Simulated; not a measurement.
# Si2Mo: energy landscapes, part 3 of 3

Aim: for Si2Mo, disturb the structure and relax it again and break the symmetry and see whether a relaxation comes back.

DFT PBE, scalar-relativistic, plane waves, PAW.

## Step 8: Relaxing from there

input.yaml reads:

```yaml
crystal:
  lattice:
    - [-1.6084236837, 1.6084236837, 3.936510003]
    - [1.6084236837, -1.6084236837, 3.936510003]
    - [1.6084236837, 1.6084236837, -3.936510003]
  atoms:
    - { symbol: Si, position: [0.3840714867, 0.3266939291, 0.0449366502] }
    - { symbol: Si, position: [0.7138732083, 0.6564956507, 0.0449366502] }
    - { symbol: Mo, position: [-0.097944695, 0.0168104202, -0.0898733005] }
basis:
  ecutwfc: 420
kpoints:
  mp_grid: { grid: [14, 14, 14] }
hamiltonian:
  xc: pbe
scf:
  occupations: { method: gaussian, width: 0.15 }
output:
  forces: true
  stress: true
  eigenvalues: true
relax:
  adjacent_minimum: "off"
  f_tol: 0.01
  max_steps: 80
  cell: { stress_tol: 0.1 }
```

Command:

```console
$ dft run input.yaml --threads 2 --pin off --max-ram 5120MiB --backend cpu --events-out ev --progress --plain --runs-dir out
```

The log of the run:

```text
Warning: RAYON_NUM_THREADS=2 ignored (pool sized by the plan → 2); use --threads N
[... 9 set-up lines as earlier in the session ...]
Crystal: 3 atoms, lattice volume = 40.735 Å³
Basis set: ecut = 420 eV, 793 PW (Γ), exchange–correlation on 64×64×64 points (8 copies of the dense FFT grid, shifted against one another)
Bands: 15, of which v1, the nominal top of the filled ones, is band 11 counted from 1 (10 counted from 0)
[... 2 set-up lines as earlier in the session ...]
k-points: 1376 of 2744 (time reversal used)
[... 8 set-up lines as earlier in the session ...]
SCF iter   1: F=—  HF=-6227.920097 eV  |F-HF|=—  |Δ(HF+E_count)|=         —  Δρ=5.24e-3  dr2=5.99e-3  ethr=1.77e-3  ⟨swp⟩=5.0  Hψ=115649  notcnv=0
preconditioner: auto → Kerker (q_TF=auto, 2.462 Å⁻¹)  [metal: Δε(μ)=0.004 eV  Ē_g=7.623 eV  σ=0.150 eV  W_gap=0.01  n_scr=10 (ndim 8)  ℏωp=21.8 eV  f_vac=0.000  D(μ)=0.11/eV (n_scr^D=0)]
SCF iter   2: F=—  HF=-6227.920225 eV  |F-HF|=—  |Δ(HF+E_count)|=   1.28e-4  Δρ=2.86e-3  dr2=1.54e-3  ethr=2.72e-5  ⟨swp⟩=1.3  Hψ=32541  notcnv=0
SCF iter   3: F=—  HF=-6227.920344 eV  |F-HF|=—  |Δ(HF+E_count)|=   1.19e-4  Δρ=7.25e-4  dr2=1.91e-4  ethr=7.00e-6  ⟨swp⟩=2.0  Hψ=34050  notcnv=0
SCF iter   4: F=—  HF=-6227.920325 eV  |F-HF|=—  |Δ(HF+E_count)|=   1.96e-5  Δρ=1.28e-4  dr2=4.56e-6  ethr=8.66e-7  ⟨swp⟩=2.6  Hψ=29391  notcnv=0
SCF iter   5: F=—  HF=-6227.920327 eV  |F-HF|=—  |Δ(HF+E_count)|=   2.13e-6  Δρ=2.04e-5  dr2=1.19e-7  ethr=2.07e-8  ⟨swp⟩=2.4  Hψ=35346  notcnv=0
SCF iter   6: F=-6227.920327 eV  HF=-6227.920327 eV  |F-HF|=1.93e-9  |Δ(HF+E_count)|=   3.37e-9  Δρ=3.14e-6  dr2=4.47e-9  ethr=4.55e-10  ⟨swp⟩=4.1  Hψ=66412  notcnv=0
SCF 1 converged in 6 iterations: F = -6227.920327 eV  dr2 = 4.47e-9
relax step   1: F+E_penalty+E_count = -6227.92032699 eV  Δ(F+E_penalty+E_count) = +0.000e0 eV  max|allowed force component| = 4.790e0 eV/Å  Δτ_max = 0.0000 Å  P = +16.210 GPa  Ω = 40.735 Å³  (6 SCF iters, dr2 threshold 1.00e-7 eV, accepted)
Crystal: 3 atoms, lattice volume = 40.476 Å³
Basis set: ecut = 420 eV, 791 PW (Γ), exchange–correlation on 64×64×64 points (8 copies of the dense FFT grid, shifted against one another)
[... 2 set-up lines as earlier in the session ...]
iter 1 solved again at ethr=1.03e-3 eV; its pass at ethr=3.10e-3 eV (dr2=2.26e-1 eV) is discarded
SCF iter   1: F=—  HF=-6228.955802 eV  |F-HF|=—  |Δ(HF+E_count)|=         —  Δρ=2.61e-2  dr2=2.26e-1  ethr=1.03e-3  ⟨swp⟩=1.0  Hψ=134988  notcnv=0
preconditioner: auto → Kerker (q_TF=auto, 2.465 Å⁻¹)  [metal: Δε(μ)=0.014 eV  Ē_g=7.704 eV  σ=0.150 eV  W_gap=0.05  n_scr=10 (ndim 8)  ℏωp=21.8 eV  f_vac=0.000  D(μ)=0.27/eV (n_scr^D=0)]
SCF iter   2: F=—  HF=-6228.924472 eV  |F-HF|=—  |Δ(HF+E_count)|=   3.13e-2  Δρ=1.45e-2  dr2=5.43e-2  ethr=1.03e-3  ⟨swp⟩=1.2  Hψ=21546  notcnv=0
SCF iter   3: F=—  HF=-6228.915294 eV  |F-HF|=—  |Δ(HF+E_count)|=   9.18e-3  Δρ=3.90e-3  dr2=6.22e-3  ethr=2.47e-4  ⟨swp⟩=2.0  Hψ=30060  notcnv=0
SCF iter   4: F=—  HF=-6228.914026 eV  |F-HF|=—  |Δ(HF+E_count)|=   1.27e-3  Δρ=5.36e-4  dr2=6.38e-5  ethr=2.83e-5  ⟨swp⟩=2.8  Hψ=30052  notcnv=0
SCF iter   5: F=—  HF=-6228.914020 eV  |F-HF|=—  |Δ(HF+E_count)|=   5.89e-6  Δρ=8.16e-5  dr2=2.10e-6  ethr=2.90e-7  ⟨swp⟩=2.4  Hψ=35625  notcnv=0
SCF iter   6: F=-6228.914020 eV  HF=-6228.914020 eV  |F-HF|=3.16e-8  |Δ(HF+E_count)|=   2.77e-7  Δρ=1.21e-5  dr2=6.04e-8  ethr=1.36e-9  ⟨swp⟩=6.0  Hψ=100317  notcnv=0
SCF 2 converged in 6 iterations: F = -6228.914020 eV  dr2 = 6.04e-8
relax step   2: F+E_penalty+E_count = -6228.91401959 eV  Δ(F+E_penalty+E_count) = -9.937e-1 eV  max|allowed force component| = 1.945e0 eV/Å  Δτ_max = 0.1971 Å  P = +4.257 GPa  Ω = 40.476 Å³  energy of the carried Pulay correction = +7.064e-5 eV  (6 SCF iters, dr2 threshold 3.00e-7 eV, accepted)
Crystal: 3 atoms, lattice volume = 39.801 Å³
iter 1 solved again at ethr=7.04e-4 eV; its pass at ethr=3.10e-3 eV (dr2=1.55e-1 eV) is discarded
SCF iter   1: F=—  HF=-6229.043082 eV  |F-HF|=—  |Δ(HF+E_count)|=         —  Δρ=2.35e-2  dr2=1.55e-1  ethr=7.04e-4  ⟨swp⟩=1.0  Hψ=146819  notcnv=0
preconditioner: auto → Kerker (q_TF=auto, 2.472 Å⁻¹)  [metal: Δε(μ)=0.057 eV  Ē_g=7.802 eV  σ=0.150 eV  W_gap=0.21  n_scr=10 (ndim 8)  ℏωp=22.0 eV  f_vac=0.000  D(μ)=0.26/eV (n_scr^D=0)]
SCF iter   2: F=—  HF=-6229.019760 eV  |F-HF|=—  |Δ(HF+E_count)|=   2.33e-2  Δρ=1.40e-2  dr2=5.85e-2  ethr=7.04e-4  ⟨swp⟩=1.0  Hψ=20640  notcnv=0
SCF iter   3: F=—  HF=-6229.005573 eV  |F-HF|=—  |Δ(HF+E_count)|=   1.42e-2  Δρ=1.35e-3  dr2=8.26e-4  ethr=2.66e-4  ⟨swp⟩=2.2  Hψ=28645  notcnv=0
SCF iter   4: F=—  HF=-6229.005414 eV  |F-HF|=—  |Δ(HF+E_count)|=   1.59e-4  Δρ=5.09e-4  dr2=6.74e-5  ethr=3.76e-6  ⟨swp⟩=2.5  Hψ=32462  notcnv=0
SCF iter   5: F=—  HF=-6229.005406 eV  |F-HF|=—  |Δ(HF+E_count)|=   7.56e-6  Δρ=1.15e-4  dr2=3.89e-6  ethr=3.07e-7  ⟨swp⟩=2.2  Hψ=32307  notcnv=0
SCF iter   6: F=-6229.005405 eV  HF=-6229.005405 eV  |F-HF|=2.98e-8  |Δ(HF+E_count)|=   7.15e-7  Δρ=1.45e-5  dr2=8.53e-8  ethr=1.36e-9  ⟨swp⟩=5.5  Hψ=98440  notcnv=0
SCF 3 converged in 6 iterations: F = -6229.005405 eV  dr2 = 8.53e-8
relax step   3: F+E_penalty+E_count = -6229.00540535 eV  Δ(F+E_penalty+E_count) = -9.139e-2 eV  max|allowed force component| = 6.828e-1 eV/Å  Δτ_max = 0.1757 Å  P = +5.986 GPa  Ω = 39.801 Å³  energy of the carried Pulay correction = +2.571e-4 eV  (6 SCF iters, dr2 threshold 3.00e-7 eV, accepted)
Crystal: 3 atoms, lattice volume = 40.851 Å³
Basis set: ecut = 420 eV, 805 PW (Γ), exchange–correlation on 64×64×64 points (8 copies of the dense FFT grid, shifted against one another)
iter 1 solved again at ethr=1.42e-4 eV; its pass at ethr=3.10e-3 eV (dr2=3.12e-2 eV) is discarded
SCF iter   1: F=—  HF=-6229.125686 eV  |F-HF|=—  |Δ(HF+E_count)|=         —  Δρ=9.93e-3  dr2=3.18e-2  ethr=1.42e-4  ⟨swp⟩=1.0  Hψ=133282  notcnv=0
preconditioner: auto → Kerker (q_TF=auto, 2.461 Å⁻¹)  [metal: Δε(μ)=0.058 eV  Ē_g=7.631 eV  σ=0.150 eV  W_gap=0.22  n_scr=10 (ndim 8)  ℏωp=21.7 eV  f_vac=0.000  D(μ)=0.26/eV (n_scr^D=0)]
SCF iter   2: F=—  HF=-6229.120163 eV  |F-HF|=—  |Δ(HF+E_count)|=   5.52e-3  Δρ=5.86e-3  dr2=1.21e-2  ethr=1.42e-4  ⟨swp⟩=1.0  Hψ=20640  notcnv=0
SCF iter   3: F=—  HF=-6229.116763 eV  |F-HF|=—  |Δ(HF+E_count)|=   3.40e-3  Δρ=5.55e-4  dr2=1.17e-4  ethr=5.52e-5  ⟨swp⟩=2.2  Hψ=29522  notcnv=0
SCF iter   4: F=—  HF=-6229.116748 eV  |F-HF|=—  |Δ(HF+E_count)|=   1.48e-5  Δρ=2.20e-4  dr2=2.00e-5  ethr=5.33e-7  ⟨swp⟩=2.5  Hψ=33569  notcnv=0
SCF iter   5: F=—  HF=-6229.116744 eV  |F-HF|=—  |Δ(HF+E_count)|=   3.59e-6  Δρ=4.49e-5  dr2=9.38e-7  ethr=9.11e-8  ⟨swp⟩=2.5  Hψ=30104  notcnv=0
SCF iter   6: F=-6229.116744 eV  HF=-6229.116744 eV  |F-HF|=1.07e-8  |Δ(HF+E_count)|=   2.06e-7  Δρ=8.97e-6  dr2=3.07e-8  ethr=1.36e-9  ⟨swp⟩=5.0  Hψ=91292  notcnv=0
SCF 4 converged in 6 iterations: F = -6229.116744 eV  dr2 = 3.07e-8
relax step   4: F+E_penalty+E_count = -6229.11674416 eV  Δ(F+E_penalty+E_count) = -1.113e-1 eV  max|allowed force component| = 3.264e-1 eV/Å  Δτ_max = 0.0640 Å  P = -0.246 GPa  Ω = 40.851 Å³  energy of the carried Pulay correction = -3.129e-5 eV  (6 SCF iters, dr2 threshold 3.00e-7 eV, accepted)
Crystal: 3 atoms, lattice volume = 40.761 Å³
iter 1 solved again at ethr=1.38e-5 eV; its pass at ethr=3.10e-3 eV (dr2=3.04e-3 eV) is discarded
SCF iter   1: F=—  HF=-6229.127193 eV  |F-HF|=—  |Δ(HF+E_count)|=         —  Δρ=3.41e-3  dr2=3.18e-3  ethr=1.38e-5  ⟨swp⟩=1.7  Hψ=126784  notcnv=0
preconditioner: auto → Kerker (q_TF=auto, 2.462 Å⁻¹)  [metal: Δε(μ)=0.120 eV  Ē_g=7.640 eV  σ=0.150 eV  W_gap=0.42  n_scr=10 (ndim 8)  ℏωp=21.8 eV  f_vac=0.000  D(μ)=0.27/eV (n_scr^D=0)]
SCF iter   2: F=—  HF=-6229.126688 eV  |F-HF|=—  |Δ(HF+E_count)|=   5.05e-4  Δρ=2.01e-3  dr2=1.19e-3  ethr=1.38e-5  ⟨swp⟩=1.0  Hψ=20640  notcnv=0
SCF iter   3: F=—  HF=-6229.126383 eV  |F-HF|=—  |Δ(HF+E_count)|=   3.05e-4  Δρ=1.66e-4  dr2=1.09e-5  ethr=5.40e-6  ⟨swp⟩=2.5  Hψ=30036  notcnv=0
SCF iter   4: F=—  HF=-6229.126385 eV  |F-HF|=—  |Δ(HF+E_count)|=   1.26e-6  Δρ=6.53e-5  dr2=1.71e-6  ethr=4.93e-8  ⟨swp⟩=2.6  Hψ=33938  notcnv=0
SCF iter   5: F=-6229.126384 eV  HF=-6229.126384 eV  |F-HF|=1.25e-8  |Δ(HF+E_count)|=   2.40e-7  Δρ=1.50e-5  dr2=6.62e-8  ethr=1.36e-9  ⟨swp⟩=5.2  Hψ=95431  notcnv=0
SCF 5 converged in 5 iterations: F = -6229.126384 eV  dr2 = 6.62e-8
relax step   5: F+E_penalty+E_count = -6229.12638431 eV  Δ(F+E_penalty+E_count) = -9.640e-3 eV  max|allowed force component| = 8.208e-3 eV/Å  Δτ_max = 0.0252 Å  P = -0.128 GPa  Ω = 40.761 Å³  energy of the carried Pulay correction = -6.925e-6 eV  (5 SCF iters, dr2 threshold 3.00e-7 eV, accepted)
Crystal: 3 atoms, lattice volume = 40.739 Å³
iter 1 solved again at ethr=1.08e-7 eV; its pass at ethr=3.10e-3 eV (dr2=2.38e-5 eV) is discarded
SCF iter   1: F=—  HF=-6229.126480 eV  |F-HF|=—  |Δ(HF+E_count)|=         —  Δρ=2.10e-4  dr2=3.14e-5  ethr=1.08e-7  ⟨swp⟩=2.0  Hψ=123022  notcnv=0
preconditioner: auto → Kerker (q_TF=auto, 2.462 Å⁻¹)  [metal: Δε(μ)=0.117 eV  Ē_g=7.644 eV  σ=0.150 eV  W_gap=0.41  n_scr=10 (ndim 8)  ℏωp=21.8 eV  f_vac=0.000  D(μ)=0.26/eV (n_scr^D=0)]
SCF iter   2: F=—  HF=-6229.126477 eV  |F-HF|=—  |Δ(HF+E_count)|=   3.04e-6  Δρ=1.10e-4  dr2=8.02e-6  ethr=1.08e-7  ⟨swp⟩=2.2  Hψ=26593  notcnv=0
SCF iter   3: F=—  HF=-6229.126474 eV  |F-HF|=—  |Δ(HF+E_count)|=   2.63e-6  Δρ=3.66e-5  dr2=1.24e-6  ethr=3.64e-8  ⟨swp⟩=2.6  Hψ=34424  notcnv=0
SCF iter   4: F=-6229.126474 eV  HF=-6229.126474 eV  |F-HF|=8.00e-9  |Δ(HF+E_count)|=   3.28e-7  Δρ=7.80e-6  dr2=1.79e-8  ethr=1.36e-9  ⟨swp⟩=5.1  Hψ=89803  notcnv=0
SCF 6 converged in 4 iterations: F = -6229.126474 eV  dr2 = 1.79e-8
relax step   6: F+E_penalty+E_count = -6229.12647402 eV  Δ(F+E_penalty+E_count) = -8.971e-5 eV  max|allowed force component| = 1.144e-3 eV/Å  Δτ_max = 0.0007 Å  P = +0.001 GPa  Ω = 40.739 Å³  energy of the carried Pulay correction = -8.522e-7 eV  (4 SCF iters, dr2 threshold 3.00e-7 eV, accepted)
Initial wavefunctions: pseudopotential atomic-orbital guess (no wavefunctions were taken with the density)
iter 1 solved again at ethr=2.32e-8 eV; its pass at ethr=3.10e-3 eV (dr2=5.11e-6 eV) is discarded
SCF iter   1: F=—  HF=-6229.126470 eV  |F-HF|=—  |Δ(HF+E_count)|=         —  Δρ=7.88e-6  dr2=1.83e-8  ethr=2.32e-8  ⟨swp⟩=3.1  Hψ=179472  notcnv=0
preconditioner: auto → Kerker (q_TF=auto, 2.462 Å⁻¹)  [metal: Δε(μ)=0.119 eV  Ē_g=7.643 eV  σ=0.150 eV  W_gap=0.42  n_scr=10 (ndim 8)  ℏωp=21.8 eV  f_vac=0.000  D(μ)=0.26/eV (n_scr^D=0)]
SCF iter   2: F=—  HF=-6229.126474 eV  |F-HF|=—  |Δ(HF+E_count)|=   3.67e-6  Δρ=4.59e-6  dr2=7.34e-9  ethr=8.34e-11  ⟨swp⟩=2.1  Hψ=29935  notcnv=0
SCF iter   3: F=—  HF=-6229.126474 eV  |F-HF|=—  |Δ(HF+E_count)|=   1.59e-9  Δρ=1.01e-6  dr2=8.25e-10  ethr=3.34e-11  ⟨swp⟩=2.4  Hψ=28981  notcnv=0
SCF iter   4: F=-6229.126474 eV  HF=-6229.126474 eV  |F-HF|=1.73e-11  |Δ(HF+E_count)|=  1.50e-10  Δρ=3.10e-7  dr2=3.63e-11  ethr=1.00e-12  ⟨swp⟩=3.0  Hψ=77310  notcnv=0
SCF 7 converged in 4 iterations: F = -6229.126474 eV  dr2 = 3.63e-11
relax step   7: F+E_penalty+E_count = -6229.12647388 eV  Δ(F+E_penalty+E_count) = +1.410e-7 eV  max|allowed force component| = 1.184e-3 eV/Å  Δτ_max = 0.0000 Å  P = -0.004 GPa  Ω = 40.739 Å³  stress off target by 5.59e-2 GPa  SCF on the basis re-selected at this cell (its energy is not comparable with the rows above)  (4 SCF iters)
basis re-selected at this cell: Δ(F+E_penalty+E_count) = +1.410e-7 eV, ΔP = -0.005 GPa vs the last step (what re-selecting the basis moved, of the pressure what is left beyond the Pulay correction that the steps carried, after the strain that the cell walked since its last selection, with what the two solves' SCF thresholds leave and, on support functions, any second-order correction that the steps lacked; it is no measure of the basis error at this ecutwfc). This SCF's stress stands 5.59e-2 GPa from its target on what of the cell is left free (relax.cell.stress_tol is 1.00e-1 GPa) and its largest allowed force component is 1.18e-3 eV/Å (relax.f_tol is 1.00e-2 eV/Å): within both
SCF converged after 4 iterations
Free energy (F): -6229.126474 eV
Harris-Foulkes:  -6229.126474 eV  (|F-HF|=1.73e-11)
Internal energy: -6229.123499 eV  (E = F + TS)
E sigma→0 (E₀):  -6229.124986 eV
Entropy (-TS):   -0.002975 eV (-0.992 meV/atom)
Fermi energy:    15.742605 eV
--- Per-component energies (eV) ---
  E_band       = -51.166706
  E_kinetic    = 530.206334
  E_local      = -1158.079410  (includes V_loc(G=0)·N_el)
  E_nonlocal   = 192.518879
  E_hartree    = 430.676206
  E_xc         = -298.076510
  E_vxc        = -328.296274  (∫ρ·V_xc dr)
  E_paw        = -4226.710973  (= ΣΔE_a)
  E_vpaw       = -148.868713  (= ΣTr[D̂ρ^β])
  E_aug_tail   = 0.000040  (compensation charges beyond the density's cutoff)
  E_ewald      = -1699.658065
  E_smearing   = -0.002975  (= −TS)
  E_closure    = 0.000000  (closes the sum)
  Σ components = -6229.126474   (vs F -6229.126474, Δ=0.00e0)
--- Forces (eV/Å), atoms counted from 1 ---
  atom   1  Si    -0.00042258     0.00013608     0.00110199
  atom   2  Si     0.00025512    -0.00017195    -0.00118423
  atom   3  Mo     0.00016748     0.00003584     0.00008215
  max |Σ_I F_I| component: 8.90e-8 eV/Å
--- Stress (GPa, compression-positive) ---
       -0.007045      -0.000930       0.003372
       -0.000930      -0.005872       0.053459
        0.003372       0.053459       0.001556
  P = ⅓ Tr σ = -0.0038 GPa (-0.038 kbar)
--- Band table (eV; the first three rows and the last of 1376) ---
  k-point 0: bands = ["-44.9926", "-19.1334", "-19.0631", "-19.0631", "2.4210", "9.4364", "12.3192", "12.7527", "13.1582", "13.1583", "16.0981", "18.8156", "18.9872", "19.2126", "19.2127"]
  k-point 1: bands = ["-44.9909", "-19.1310", "-19.0750", "-19.0733", "2.5773", "9.5746", "11.7984", "12.7722", "12.7939", "13.7331", "15.5190", "18.3454", "19.0355", "19.2381", "19.2861"]
  k-point 2: bands = ["-44.9862", "-19.1244", "-19.1073", "-19.1017", "3.0342", "9.9365", "11.1657", "11.9258", "12.9260", "14.2972", "14.3469", "17.9008", "19.0181", "19.4279", "19.4572"]
  k-point 1375: bands = ["-44.9921", "-19.1560", "-19.0647", "-19.0647", "4.2938", "5.7103", "12.2869", "13.5922", "15.1735", "15.1736", "15.2587", "15.2588", "16.2288", "20.4347", "20.7288"]
--- Relaxed structure (6 steps of the walk, 6 accepted, 1 SCFs on fresh bases) ---
  F+E_penalty+E_count = -6229.12647388 eV   max|allowed force component| = 1.184e-3 eV/Å   (the final SCF, on the basis selected at the relaxed cell)
  cell:  # Å, volume = 40.7386 Å³
    - [-1.6085088061615813, 1.6079281350768015, 3.936330892947013]
    - [1.6084484338273264, -1.6090158023355676, 3.9367506367011176]
    - [1.6085168061076176, 1.609023802281604, -3.936775304310798]
  atoms:
    - { symbol: Si, position: [0.33508280625722237, 0.33511077665685, -5.71161911621084e-6] }
    - { symbol: Si, position: [0.6649185521298749, 0.6648935310353931, 1.0261523151612568e-5] }
    - { symbol: Mo, position: [-1.3583870971802682e-6, -4.307692243317253e-6, -4.550004035375942e-6] }
```

Run time: 3.9 min. Hardware: 2 threads of Intel Xeon Platinum 8375C at 2.90GHz (Ice Lake), shared host; peak memory 1.3 GiB.

Step by step:

```
step  energy from step 1 (eV/cell)  largest force component (eV/Å)  pressure (GPa)  volume (Å³)
   1                        0.0000                          4.7905           16.21        40.74
   2                       -0.9937                          1.9452            4.26        40.48
   3                       -1.0851                          0.6828            5.99        39.80
   4                       -1.1964                          0.3264           -0.25        40.85
   5                       -1.2061                          0.0082           -0.13        40.76
   6                       -1.2061                          0.0011            0.00        40.74
   7                       -1.2061                          0.0012            0.00        40.74
```

Step 1 is the start. Step 7 repeats the geometry before it on a plane-wave basis chosen anew for that cell, so its energy need not be comparable with the rows above.

|  | before | after | change |
| --- | --- | --- | --- |
| a (Å) | 4.546 | 4.546 | 0.0 % |
| b (Å) | 4.546 | 4.547 | 0.0 % |
| c (Å) | 4.546 | 4.547 | 0.0 % |
| volume (Å³/atom) | 13.58 | 13.58 | 0.0 % |
| shortest distance (Å) | 2.279 | 2.597 | +13.9 % |
| space group (0.01 Å) | P1 | I4/mmm | changed |

## Step 9: A run with other settings

input.yaml reads:

```yaml
crystal:
  lattice:
    - [-1.6085088062, 1.6079281351, 3.9363308929]
    - [1.6084484338, -1.6090158023, 3.9367506367]
    - [1.6085168061, 1.6090238023, -3.9367753043]
  atoms:
    - { symbol: Si, position: [0.3350828063, 0.3351107767, -5.7116e-06] }
    - { symbol: Si, position: [0.6649185521, 0.664893531, 1.02615e-05] }
    - { symbol: Mo, position: [-1.3584e-06, -4.3077e-06, -4.55e-06] }
basis:
  ecutwfc: 420
kpoints:
  mp_grid: { grid: [14, 14, 14] }
hamiltonian:
  xc: pbe
scf:
  occupations: { method: gaussian, width: 0.15 }
  max_iter: 60
output:
  forces: true
  eigenvalues: true
  stress: true
magnetization:
  spin_polarized: true
  initial_magnetization: 15
```

Command:

```console
$ dft run input.yaml --threads 2 --pin off --max-ram 5120MiB --backend cpu --events-out ev --progress --plain --runs-dir out
```

The log of the run, cut to the lines that bear on the results:

```text
Warning: the atoms were moved onto the symmetric positions of the space group found under crystal.symmetry.tolerance 1.0e-5 (fractional; no operation is sought that the atoms, as they stand in a round, miss by more than twice it, and no atom is moved by as much as it), and the run uses [...]
Warning: where an SCF of this run starts from atoms to list the orders of its open shells, Si (sites 0, 1, from 0) starts with 2.00 μB on its 3p shell, in the place of the 5.00 μB that the deck gives it: its open shells can hold no more by Hund's first rule. To start from spheres of the [...]
Warning: RAYON_NUM_THREADS=2 ignored (pool sized by the plan → 2); use --threads N
[...]
[... 2 set-up lines as earlier in the session ...]
[...]
WARN: the starting moments were not kept: the SCF closed with an absolute magnetisation of 1.5e-6 μB, where they sum to 15 μB in size (3 sites). That is at most 0.1 of that sum. Measured as dr2_m measures the in/out step, that magnetisation stands 2.1e-13 eV from none, at or under the [...]
Absolute magnetization: 0.0000 μB (∫|ρ↑−ρ↓|, with the PAW one-centre terms)
Spin contamination: 0.0000 ħ² per cell (⟨S²⟩ above its minimum at these occupations)
Per-site moments (μB) at R_I (Å): [(-2.6159914262227585e-7, 1.0710777966369835), (-2.615991426323568e-7, 1.0710777966369835), (5.578145063468556e-7, 1.0803108496614668)]
Free energy (F): -6229.126474 eV
[...]
E sigma→0 (E₀):  -6229.124986 eV
Entropy (-TS):   -0.002975 eV (-0.992 meV/atom)
Fermi energy:    15.742605 eV
[...]
--- Forces (eV/Å), atoms counted from 1 ---
  atom   1  Si    -0.00033882     0.00015383     0.00114448
  atom   2  Si     0.00033882    -0.00015383    -0.00114448
  atom   3  Mo     0.00000000     0.00000000     0.00000000
[...]
--- Stress (GPa, compression-positive) ---
       -0.007043      -0.000931       0.003372
       -0.000931      -0.005878       0.053460
        0.003372       0.053460       0.001595
  P = ⅓ Tr σ = -0.0038 GPa (-0.038 kbar)
--- Band table (eV; the first three rows and the last of 2752) ---
[... band rows left out ...]
[...]
```

Wall time 67 s (2 threads of Intel Xeon Platinum 8375C at 2.90GHz (Ice Lake), shared host); peak memory 1.9 GiB.

## Step 10: A look at that input

The program finished normally, with warnings (given moment on shells, seeded moment not kept, structure snapped to symmetry). Its log warns: «the atoms were moved onto the symmetric positions of the space group found under crystal.symmetry.tolerance 1.0e-5 (fractional; no operation is sought that the atoms ...»

In the input, magnetization.spin_polarized is true; magnetization.initial_magnetization is 15. A typed moment is only a start; here the run ends at the energy of the run without it (within 1 meV an atom), so the result stands.

No remedy is needed.

```
    run     ending  energy change  pressure (GPa)  gap (eV)  force (eV/Å)  cycles     time
 step 8  converged              0             0.0      0.00          0.00       -  3.9 min
altered  converged   0.0 meV/atom             0.0      0.00          0.00      11     67 s
```

With the changed spin polarisation the energy stays within 0.5 meV/atom: no moment survives, so both runs end on the same non-magnetic state.

## Step 11: Summary of results

What follows sums up all 3 parts. Changes of volume or cell count from the first structure of part 1.

| quantity | value |
| --- | --- |
| cost of the disturbance (test of stability by relaxation, step 3) | 5832.7 meV/atom |
| end of the relaxation, from the reference (test of stability by relaxation, step 3) | +0.0 meV/atom |
| final space group (test of stability by relaxation, step 3) | I4/mmm (tolerance 0.05 Å; reference I4/mmm) |
| volume change (test of stability by relaxation, step 3) | +0.01 % |
| cost of the disturbance (symmetry broken, then relaxed, step 6) | 402.0 meV/atom |
| end of the relaxation, from the reference (symmetry broken, then relaxed, step 6) | +0.0 meV/atom |
| final space group (symmetry broken, then relaxed, step 6) | I4/mmm (tolerance 0.05 Å; reference I4/mmm) |
| volume change (symmetry broken, then relaxed, step 6) | +0.01 % |
| step 9, run with spin_polarized true, initial_magnetization 15 (against step 8) | converged, 11 SCF cycles |

What this shows: Test of stability by relaxation, step 3: it comes back to the reference (within 1.5 meV/atom), so the structure resists this disturbance. Symmetry broken, then relaxed, step 6: it comes back to the reference (within 1.5 meV/atom), so the structure resists this disturbance. Where forces pass 15 eV/Å atoms stand far too close, the PAW spheres overlap strongly and those numbers are rough.
